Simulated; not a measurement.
**Molecular dynamics of Li5Cu4Sb2O12**

Input file:

```yaml
crystal:
  lattice:
    - [2.8535191093, -4.4640330531, 0.0]
    - [2.8535191093, 4.4640330531, 0.0]
    - [-0.5840498533, 0.0, 10.1204276019]
  atoms:
    - { symbol: Li, position: [0.09548759, 0.2767943, 1.02629947] }
    - { symbol: Li, position: [0.41579655, 0.21153857, 0.53274966] }
    - { symbol: Li, position: [0.82389528, 0.05019981, 0.19578842] }
    - { symbol: Li, position: [0.67111494, 0.86212359, 0.45258764] }
    - { symbol: Li, position: [0.77890657, 0.55348955, -0.02701383] }
    - { symbol: Cu, position: [0.39491695, -0.06106838, -0.01575548] }
    - { symbol: Cu, position: [0.36513199, 0.52609521, 0.73547829] }
    - { symbol: Cu, position: [0.67121526, 0.48628544, 0.29712306] }
    - { symbol: Cu, position: [0.06296327, 0.52731938, 0.52079094] }
    - { symbol: Sb, position: [0.73339723, 0.18910735, 0.74607402] }
    - { symbol: Sb, position: [0.27397715, 0.80367273, 0.2250815] }
    - { symbol: O, position: [-0.01951453, 0.35985452, 0.89745138] }
    - { symbol: O, position: [0.43721323, 0.27088493, 0.87018897] }
    - { symbol: O, position: [0.57020223, 0.08381039, 0.34310814] }
    - { symbol: O, position: [0.60290795, 0.79673859, 0.87262629] }
    - { symbol: O, position: [0.31611707, 0.48368058, 0.36852474] }
    - { symbol: O, position: [1.06271282, 0.84119994, 0.39250181] }
    - { symbol: O, position: [0.05504723, 0.23280455, 0.64360698] }
    - { symbol: O, position: [0.71238374, 0.47769057, 0.64126552] }
    - { symbol: O, position: [0.17558761, 0.0393106, 0.1138908] }
    - { symbol: O, position: [0.44057893, 0.90447616, 0.61197194] }
    - { symbol: O, position: [0.55804025, 0.76980591, 0.11826434] }
    - { symbol: O, position: [0.91732883, 0.46771346, 0.17525038] }
basis:
  ecutwfc: 420.0
kpoints:
  mp_grid: { grid: [2, 2, 1] }
hamiltonian:
  xc: pbe
  dispersion: d3bj
scf:
  occupations: { method: fermi_dirac, width: 0.05 }
  lower_state_search: "off"
md:
  timestep: 1
  n_steps: 180
  ensemble: nvt_langevin
  temperature: 2400.0
  initial_velocities: maxwell_boltzmann
  seed: 721927
  friction: 0.01
```

Launched with:

```bash
$ dft run input.yaml --threads 1 --pin off --max-ram 3072MiB --backend cpu --events-out ev --progress --plain --runs-dir out
```

It goes on from the last frame of an earlier run, with new velocities.

Output, in part (step lines):

```
md step     0: t =     0.00 fs  T =  2295.7 K  F+E_penalty+E_count = -47301.85471527 eV  E_kin = 6.824928 eV  (16 SCF iters)
md step     1: t =     1.00 fs  T =  2434.9 K  F+E_penalty+E_count = -47301.79790804 eV  E_kin = 7.238779 eV  (14 SCF iters)
md step     2: t =     2.00 fs  T =  2318.6 K  F+E_penalty+E_count = -47301.72664556 eV  E_kin = 6.893096 eV  (14 SCF iters)
md step     3: t =     3.00 fs  T =  2145.7 K  F+E_penalty+E_count = -47301.65549413 eV  E_kin = 6.379155 eV  (14 SCF iters)
md step     4: t =     4.00 fs  T =  2059.0 K  F+E_penalty+E_count = -47301.58993283 eV  E_kin = 6.121390 eV  (14 SCF iters)
md step     5: t =     5.00 fs  T =  2112.8 K  F+E_penalty+E_count = -47301.56182990 eV  E_kin = 6.281354 eV  (10 SCF iters)
md step     6: t =     6.00 fs  T =  2107.7 K  F+E_penalty+E_count = -47301.57194984 eV  E_kin = 6.266116 eV  (11 SCF iters)
md step     7: t =     7.00 fs  T =  1977.0 K  F+E_penalty+E_count = -47301.59972493 eV  E_kin = 5.877443 eV  (11 SCF iters)
[... lines left out ...]
md step   180: t =   180.00 fs  T =  3095.8 K  F+E_penalty+E_count = -47301.90011537 eV  E_kin = 9.203725 eV  (13 SCF iters)
```

The steps, from the saved trajectory:

```tsv
time (fs)	T (K)	potential energy less start (eV)
0.0	2296	0.000
6.0	2108	0.283
12.0	2133	0.108
18.0	2022	0.756
24.0	1930	1.087
30.0	2090	0.992
36.0	2017	1.117
42.0	2031	0.877
48.0	2261	0.618
54.0	2022	0.937
60.0	1769	1.081
66.0	2108	0.887
72.0	2193	1.151
78.0	2169	1.404
84.0	2414	1.079
90.0	2211	1.743
96.0	2101	2.560
102.0	2656	2.135
108.0	2898	1.230
114.0	2923	0.753
120.0	2548	0.964
126.0	2207	2.068
132.0	2504	2.537
138.0	2235	2.014
144.0	2366	1.078
150.0	2449	0.993
156.0	2179	1.336
162.0	2157	1.450
168.0	2182	1.463
174.0	2496	1.068
180.0	3096	-0.045
```

The run went to its last step. A run of 0.18 ps of so small a system gives no equilibrium averages. Limits of this set-up: coarse k mesh, odd electron count without spin.

Mean squared displacements from the first frame to the last, about the centre of mass: Li 0.69 Å², Cu 0.54 Å², Sb 0.06 Å², O 0.52 Å².

Last frame:

```xyz
23
Lattice="2.8535 -4.4640 0.0000 2.8535 4.4640 0.0000 -0.5840 0.0000 10.1204" Properties=species:S:1:pos:R:3
Li 1.193 0.123 9.169
Li 1.228 -0.980 5.171
Li 2.867 -3.790 2.157
Li 4.254 0.269 4.813
Li 4.881 -0.798 -0.957
Cu 2.016 -2.263 0.160
Cu 2.667 0.361 7.123
Cu 2.792 -1.113 2.387
Cu 0.923 1.853 4.717
Sb 2.427 -2.662 7.388
Sb 2.790 2.097 2.096
O 1.728 1.576 8.158
O 2.244 -1.057 8.363
O 1.642 -2.104 3.311
O 5.025 0.708 8.874
O 1.945 0.647 3.643
O 5.130 -1.144 3.645
O 0.020 0.639 6.005
O 2.859 -1.295 5.966
O 0.796 -1.027 0.710
O 3.494 1.751 6.524
O 3.389 0.433 1.294
O 4.107 -2.243 0.978
```

Time of the run: 20 min on 1 thread of Arm Neoverse V2, with other jobs on the host, peak memory 0.75 GiB.
